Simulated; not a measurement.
# Sr3Hg: convergence with k mesh

Crystal: Sr3Hg.

```xyz
4
Lattice="5.5130 0.0000 0.0000 0.0000 5.5130 0.0000 0.0000 0.0000 5.5130" Properties=species:S:1:pos:R:3 pbc="T T T"
Hg    0.0000    0.0000    0.0000
Sr    0.0000    2.7565    2.7565
Sr    2.7565    0.0000    2.7565
Sr    2.7565    2.7565    0.0000
```

The cell comes from a database or a generator and needn't be the stable form of this composition.

| Property | Result |
| --- | --- |
| Program | unnamed code |
| Task | convergence study |
| Functional | LDA |
| Potentials or basis | built-in PAW |
| Cutoff | 420 eV (not typed: the program's choice for these potentials) |
| k mesh | 2 × 2 × 2 |
| Occupations | gaussian, width 0.05 eV |
| Spin | spin-orbit coupling, no magnetisation |

These are the settings of the first run; the series varies k mesh, with any setting tied to it.

Hardware: 2 threads of AMD EPYC 9R45 96-Core Processor (Zen 5) (shared host).

**Question.** The values tried are 2 × 2 × 2, 3 × 3 × 3, 4 × 4 × 4, 5 × 5 × 5, 6 × 6 × 6, 7 × 7 × 7, 8 × 8 × 8, loosest first. From which on does the pressure stay within 0.1 GPa of the tightest run that finished?

**Answer.** From 5 × 5 × 5 on.

```csv
k mesh,"energy less the tightest run, at zero smearing (meV/atom)",pressure (GPa),SCF cycles,CPU time (s),peak memory (GiB)
2 × 2 × 2,18.94,-2.36,11,3,0.67
3 × 3 × 3,-9.07,-2.64,11,2.8,0.67
4 × 4 × 4,-12.88,-2.68,10,6.2,0.72
5 × 5 × 5,-6.03,-2.55,10,5.8,0.72
6 × 6 × 6,-1.68,-2.44,10,11,0.79
7 × 7 × 7,-0.33,-2.49,10,10,0.82
8 × 8 × 8,0.00,-2.50,10,18,0.96
```

Against the tightest run, the energy stays within 1 meV/atom from 7 × 7 × 7 on. Meshes of other sizes hit other points, so gaps and Fermi surfaces needn't settle smoothly. The tightest run that finished is the yardstick and may itself not be fully converged.

Caveat, for the tightest run too: the PAW data sets come from PBE, with cores solved anew for the run's functional, which leaves a small shift of forces and pressure.
